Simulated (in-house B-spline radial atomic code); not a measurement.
# Te³⁶⁺: binding energies from hole states

Aim: binding energies of the shells of Te³⁶⁺, from runs with electrons taken out, set against the orbital energies of the parent.

Program: in-house B-spline radial atomic code version 1. Level of theory: Dirac-Hartree-Fock, average of configuration, Fermi nucleus, basis-set limit. These are calculated values, not measurements, unless marked.

## Step 1: The atom as given

* element: tellurium (Z = 52)
* charge: +36
* electrons: 16
* configuration: [Ne] 3s2 3p4
* Hamiltonian: Dirac-Coulomb
* nucleus: Fermi, rms radius 4.742 fm

The outer shells:

[Ne] 3s2 3p4
```
[Ne] core
3s [↑↓]
3p [↑↓][↑ ][↑ ]
```

The boxes draw the filling by Hund's rule, which heavy ions in jj coupling don't follow; these runs average over all states of the configuration.

Settings of the run:

```ini
Z = 52
electrons = 16.0
configuration = [Ne] 3s2 3p4
hamiltonian = dirac
method = hf
spin_polarised = False
nucleus = fermi
rms_radius = 4.7423
mass_number = 130
atomic_mass = 129.906222745
speed_of_light = 137.035999084
```

The reference is known from an earlier run: -5736.884585 hartree in all. Up to eight levels, counted from the top:

| orbital | occupation | energy (eV) | <r> (bohr) |
| --- | --- | --- | --- |
| 1s1/2 | 2 | -34048.4 | 0.02780 |
| 2s1/2 | 2 | -6969.93 | 0.1176 |
| 2p1/2 | 2 | -6658.21 | 0.09949 |
| 2p3/2 | 4 | -6376.12 | 0.1048 |
| 3s1/2 | 2 | -2652.82 | 0.2904 |
| 3p1/2 | 1.33333 | -2540.41 | 0.2770 |
| 3p3/2 | 2.66667 | -2472.43 | 0.2851 |

## Step 2: The 1s hole

Settings: those of step 1 with these lines changed.

```diff
@@ -1,4 +1,4 @@
 Z = 52
-electrons = 16.0
-configuration = [Ne] 3s2 3p4
+electrons = 15.0
+configuration = 1s1 2s2 2p6 3s2 3p4
 hamiltonian = dirac
```

From the run's result record (rounded, not every field):

```text
{
  "status": "converged",
  "scf [iteration, energy, orbital gradient]": [
    [1, -4441.6193002, 8.7],
    [2, -4486.49582977, 0.544],
    [3, -4486.64218507, 0.254],
    [4, -4486.6744213, 0.119],
    [5, -4486.68348837, 0.00753],
    [6, -4486.68352349, 3.31e-05],
    [7, -4486.6835235, 5.03e-07]
  ],
  "energy [hartree]": {"total": -4486.68352349, "kinetic": 4770.57066081, "nuclear": -9849.07408891, "coulomb": 660.003907587, "exact_exchange": -68.1840029875},
  "breit [hartree]": {"gaunt": 2.102951, "retardation": -0.2634879, "frequency_dependence": -0.02720141},
  "qed [hartree]": {"self_energy": 2.277571, "uehling": -0.2994024, "wichmann_kroll": 0.006630235},
  "recoil [hartree]": 0.01554846,
  "total_with_corrections [hartree]": -4482.87091414,
  "orbitals [hartree, bohr; first row names the columns]": [
    ["name", "occ", "eps", "<r>"],
    ["1s1/2", 1.0, -1283.2083, 0.027707],
    ["2s1/2", 2.0, -265.67354, 0.11599],
    ["2p1/2", 2.0, -255.97239, 0.097519],
    ["2p3/2", 4.0, -244.90575, 0.10284],
    ["3s1/2", 2.0, -101.82441, 0.2853],
    ["3p1/2", 1.3333, -98.061208, 0.2708],
    ["3p3/2", 2.6667, -95.378779, 0.27891]
  ],
  "sum_r [bohr^k]": {"-1": 189.4075, "1": 2.541494, "2": 0.6447665},
  "energy_minus_base [hartree]": 1250.20106,
  "energy_minus_base_with_corrections [hartree]": 1246.15786
}
```

Wall time 0.33 s (1 thread, shared host).

energy_minus_base is the energy less that of the reference run.

Radial density 4πr²n(r) and radial functions P(r) = rR(r):

| r (bohr) | 4πr²n | 1s1/2 | 3p3/2 |
| --- | --- | --- | --- |
| 0.00173 | 2.714 | 1.4048 | 0.0062 |
| 0.00242 | 4.700 | 1.8490 | 0.0118 |
| 0.00338 | 7.890 | 2.3963 | 0.0222 |
| 0.00473 | 12.76 | 3.0489 | 0.0415 |
| 0.00661 | 19.50 | 3.7690 | 0.0761 |
| 0.00923 | 27.59 | 4.4804 | 0.1368 |
| 0.0129 | 35.33 | 5.0483 | 0.2396 |
| 0.0180 | 39.99 | 5.2746 | 0.4020 |
| 0.0252 | 40.76 | 4.9604 | 0.6401 |
| 0.0352 | 43.06 | 4.0320 | 0.9342 |
| 0.0492 | 56.63 | 2.6754 | 1.1999 |
| 0.0687 | 77.29 | 1.3478 | 1.2410 |
| 0.0960 | 76.54 | 0.4678 | 0.7918 |
| 0.134 | 45.39 | 0.1031 | -0.2584 |
| 0.187 | 26.98 | 0.0136 | -1.5196 |
| 0.262 | 28.81 | -0.0014 | -2.1150 |
| 0.366 | 14.82 | -0.0027 | -1.5615 |
| 0.511 | 2.067 | -0.0011 | -0.5973 |
| 0.715 | 0.05081 | -0.0002 | -0.0973 |
| 0.999 | 0.0001257 | 0.0000 | -0.0051 |

On the record's full grid the radial density has clear maxima near r = 0.081, 0.26 bohr.

## Step 3: The 2s hole

Settings: those of step 2 with these lines changed.

```diff
@@ -2,3 +2,3 @@
 electrons = 15.0
-configuration = 1s1 2s2 2p6 3s2 3p4
+configuration = 1s2 2s1 2p6 3s2 3p4
 hamiltonian = dirac
```

From the record:

```text
{
  "status": "converged",
  "scf [iteration, energy, orbital gradient]": [
    [1, -5446.40539947, 8.01],
    [2, -5480.85105436, 0.476],
    [3, -5480.94225996, 0.224],
    [4, -5480.96258037, 0.106],
    [5, -5480.96838977, 0.00634],
    [6, -5480.96840818, 3.17e-05],
    [7, -5480.96840818, 5.58e-07],
    [8, -5480.96840818, 2.23e-08]
  ],
  "energy [hartree]": {"total": -5480.96840818, "kinetic": 5837.18466975, "nuclear": -11961.4045806, "coulomb": 734.662237245, "exact_exchange": -91.4107345817},
  "breit [hartree]": {"gaunt": 4.739075, "retardation": -0.4569474, "frequency_dependence": -0.05262794},
  "qed [hartree]": {"self_energy": 3.644056, "uehling": -0.4917995, "wichmann_kroll": 0.01089699},
  "recoil [hartree]": 0.01727504,
  "total_with_corrections [hartree]": -5473.55847935,
  "orbitals [hartree, bohr; first row names the columns]": [
    ["name", "occ", "eps", "<r>"],
    ["1s1/2", 2.0, -1260.7119, 0.027799],
    ["2s1/2", 1.0, -263.39161, 0.11743],
    ["2p1/2", 2.0, -251.70083, 0.098794],
    ["2p3/2", 4.0, -241.16901, 0.10404],
    ["3s1/2", 2.0, -101.17577, 0.28664],
    ["3p1/2", 1.3333, -97.344742, 0.27281],
    ["3p3/2", 2.6667, -94.754759, 0.28076]
  ],
  "sum_r [bohr^k]": {"-1": 230.0306, "1": 2.472507, "2": 0.6390256},
  "energy_minus_base [hartree]": 255.916176,
  "energy_minus_base_with_corrections [hartree]": 255.470297
}
```

Run time: 0.3 s. Hardware: 1 thread, shared host.

## Step 4: The 2p1/2 hole

In configurations, a minus sign after the shell means j = l − 1/2 and a plus sign j = l + 1/2; the count of electrons follows.

Settings: those of step 3 with these lines changed.

```diff
@@ -2,3 +2,3 @@
 electrons = 15.0
-configuration = 1s2 2s1 2p6 3s2 3p4
+configuration = 1s2 2s2 2p-1 2p+4 3s2 3p4
 hamiltonian = dirac
```

From the record:

```text
{
  "status": "converged",
  "scf [iteration, energy, orbital gradient]": [
    [1, -5458.63029429, 8.02],
    [2, -5492.38762122, 0.547],
    [3, -5492.46538132, 0.258],
    [4, -5492.4828494, 0.122],
    [5, -5492.4878966, 0.00761],
    [6, -5492.48791064, 4.7e-05],
    [7, -5492.48791064, 8.85e-07],
    [8, -5492.48791064, 2.53e-08]
  ],
  "energy [hartree]": {"total": -5492.48791064, "kinetic": 5851.19317109, "nuclear": -11976.9086464, "coulomb": 725.070526907, "exact_exchange": -91.8429622484},
  "breit [hartree]": {"gaunt": 4.545132, "retardation": -0.4265291, "frequency_dependence": -0.05075177},
  "qed [hartree]": {"self_energy": 3.856511, "uehling": -0.5181416, "wichmann_kroll": 0.01147057},
  "recoil [hartree]": 0.01800234,
  "total_with_corrections [hartree]": -5485.05221721,
  "orbitals [hartree, bohr; first row names the columns]": [
    ["name", "occ", "eps", "<r>"],
    ["1s1/2", 2.0, -1262.4351, 0.027776],
    ["2s1/2", 2.0, -263.1574, 0.11689],
    ["2p1/2", 1.0, -253.25236, 0.099701],
    ["2p3/2", 4.0, -242.30625, 0.10383],
    ["3s1/2", 2.0, -101.37204, 0.28652],
    ["3p1/2", 1.3333, -97.340332, 0.27186],
    ["3p3/2", 2.6667, -94.900042, 0.28033]
  ],
  "sum_r [bohr^k]": {"-1": 230.3289, "1": 2.487405, "2": 0.6415653},
  "energy_minus_base [hartree]": 244.396674,
  "energy_minus_base_with_corrections [hartree]": 243.976559
}
```

It took 0.29 s on 1 thread, shared host.

## Step 5: The 2p3/2 hole

Settings: those of step 4 with these lines changed.

```diff
@@ -2,3 +2,3 @@
 electrons = 15.0
-configuration = 1s2 2s2 2p-1 2p+4 3s2 3p4
+configuration = 1s2 2s2 2p-2 2p+3 3s2 3p4
 hamiltonian = dirac
```

From the record:

```text
{
  "status": "converged",
  "scf [iteration, energy, orbital gradient]": [
    [1, -5469.28041748, 8.07],
    [2, -5502.76399129, 0.379],
    [3, -5502.83064278, 0.18],
    [4, -5502.84568273, 0.0859],
    [5, -5502.85008505, 0.00405],
    [6, -5502.85009463, 2.15e-05],
    [7, -5502.85009463, 3.42e-07]
  ],
  "energy [hartree]": {"total": -5502.85009463, "kinetic": 5884.1663883, "nuclear": -12022.9315608, "coulomb": 728.204965172, "exact_exchange": -92.2898873291},
  "breit [hartree]": {"gaunt": 4.682178, "retardation": -0.4263166, "frequency_dependence": -0.04010121},
  "qed [hartree]": {"self_energy": 3.837546, "uehling": -0.5189196, "wichmann_kroll": 0.01148963},
  "recoil [hartree]": 0.01792607,
  "total_with_corrections [hartree]": -5495.28629215,
  "orbitals [hartree, bohr; first row names the columns]": [
    ["name", "occ", "eps", "<r>"],
    ["1s1/2", 2.0, -1261.7482, 0.02778],
    ["2s1/2", 2.0, -262.99056, 0.11693],
    ["2p1/2", 2.0, -252.66966, 0.098658],
    ["2p3/2", 3.0, -242.22493, 0.10291],
    ["3s1/2", 2.0, -101.34327, 0.2866],
    ["3p1/2", 1.3333, -97.45697, 0.2725],
    ["3p3/2", 2.6667, -94.805345, 0.28169]
  ],
  "sum_r [bohr^k]": {"-1": 231.214, "1": 2.48317, "2": 0.6408769},
  "energy_minus_base [hartree]": 234.03449,
  "energy_minus_base_with_corrections [hartree]": 233.742484
}
```

Run time: 0.26 s. Hardware: 1 thread, shared host.

## Step 6: The 3s hole

Settings: those of step 5 with these lines changed.

```diff
@@ -2,3 +2,3 @@
 electrons = 15.0
-configuration = 1s2 2s2 2p-2 2p+3 3s2 3p4
+configuration = 1s2 2s2 2p6 3s1 3p4
 hamiltonian = dirac
```

From the record:

```text
{
  "status": "converged",
  "scf [iteration, energy, orbital gradient]": [
    [1, -5605.8000358, 7.73],
    [2, -5639.2635782, 0.445],
    [3, -5639.3869645, 0.207],
    [4, -5639.4138371, 0.0964],
    [5, -5639.42127175, 0.00676],
    [6, -5639.42130621, 2.57e-05],
    [7, -5639.42130621, 6.44e-08]
  ],
  "energy [hartree]": {"total": -5639.42130621, "kinetic": 6014.17916531, "nuclear": -12334.3139459, "coulomb": 780.199527602, "exact_exchange": -99.4860532395},
  "breit [hartree]": {"gaunt": 4.960285, "retardation": -0.4695024, "frequency_dependence": -0.05116262},
  "qed [hartree]": {"self_energy": 3.793195, "uehling": -0.5112472, "wichmann_kroll": 0.01132327},
  "recoil [hartree]": 0.01785505,
  "total_with_corrections [hartree]": -5631.6705602,
  "orbitals [hartree, bohr; first row names the columns]": [
    ["name", "occ", "eps", "<r>"],
    ["1s1/2", 2.0, -1255.5469, 0.027798],
    ["2s1/2", 2.0, -259.80323, 0.11764],
    ["2p1/2", 2.0, -248.5431, 0.09937],
    ["2p3/2", 4.0, -238.14856, 0.10465],
    ["3s1/2", 1.0, -100.54117, 0.28858],
    ["3p1/2", 1.3333, -96.140324, 0.27519],
    ["3p3/2", 2.6667, -93.599574, 0.28323]
  ],
  "sum_r [bohr^k]": {"-1": 237.2021, "1": 2.318995, "2": 0.5700765},
  "energy_minus_base [hartree]": 97.4632785,
  "energy_minus_base_with_corrections [hartree]": 97.3582158
}
```

Run time: 0.27 s. Hardware: 1 thread, shared host.

## Step 7: The 3p hole

Settings: those of step 6 with these lines changed.

```diff
@@ -2,3 +2,3 @@
 electrons = 15.0
-configuration = 1s2 2s2 2p6 3s1 3p4
+configuration = 1s2 2s2 2p6 3s2 3p3
 hamiltonian = dirac
```

From the record:

```text
{
  "status": "converged",
  "scf [iteration, energy, orbital gradient]": [
    [1, -5611.32031377, 7.66],
    [2, -5645.07305218, 0.451],
    [3, -5645.18808413, 0.21],
    [4, -5645.21331963, 0.0982],
    [5, -5645.2203691, 0.00634],
    [6, -5645.22039875, 2.44e-05],
    [7, -5645.22039875, 2.85e-07]
  ],
  "energy [hartree]": {"total": -5645.22039875, "kinetic": 6024.38523744, "nuclear": -12348.1709651, "coulomb": 779.667589263, "exact_exchange": -101.102260371},
  "breit [hartree]": {"gaunt": 4.935987, "retardation": -0.4610222, "frequency_dependence": -0.04907086},
  "qed [hartree]": {"self_energy": 3.843139, "uehling": -0.5178201, "wichmann_kroll": 0.01146644},
  "recoil [hartree]": 0.01808997,
  "total_with_corrections [hartree]": -5637.43963001,
  "orbitals [hartree, bohr; first row names the columns]": [
    ["name", "occ", "eps", "<r>"],
    ["1s1/2", 2.0, -1255.7833, 0.027795],
    ["2s1/2", 2.0, -260.03972, 0.11747],
    ["2p1/2", 2.0, -248.66619, 0.099353],
    ["2p3/2", 4.0, -238.26776, 0.10463],
    ["3s1/2", 2.0, -100.24198, 0.28881],
    ["3p1/2", 1.0, -96.395648, 0.27506],
    ["3p3/2", 2.0, -93.862976, 0.28304]
  ],
  "sum_r [bohr^k]": {"-1": 237.4686, "1": 2.326528, "2": 0.5738129},
  "energy_minus_base [hartree]": 91.6641859,
  "energy_minus_base_with_corrections [hartree]": 91.589146
}
```

It took 0.25 s on 1 thread, shared host.

## Step 8: Binding energies

| hole | ΔSCF (eV) | with Breit, QED, recoil (eV) | −ε of the parent (eV) | −ε less ΔSCF (eV) |
| --- | --- | --- | --- | --- |
| 1s | 34019.7 | 33909.7 | 34048.4 | 28.66 |
| 2s | 6963.83 | 6951.70 | 6969.93 | 6.09 |
| 2p1/2 | 6650.37 | 6638.94 | 6658.21 | 7.84 |
| 2p3/2 | 6368.40 | 6360.46 | 6376.12 | 7.71 |
| 3s | 2652.11 | 2649.25 | 2652.82 | 0.71 |
| 3p | 2494.31 | 2492.27 | - | - |

What this shows: Relaxation of the remaining electrons brings each binding energy under −ε, by 28.7 eV for 1s and 0.71 eV for 3s. The spin-orbit splitting of the 2p hole is 278.48 eV with those corrections. Two partly filled shells share a symmetry and can mix in the average, which may lower the energy, in these hole states: 2p1/2; 2p3/2. A dash stands where an open shell is averaged over j, so that no single parent level belongs to the hole. Values are for the free ion, measured from the vacuum level.
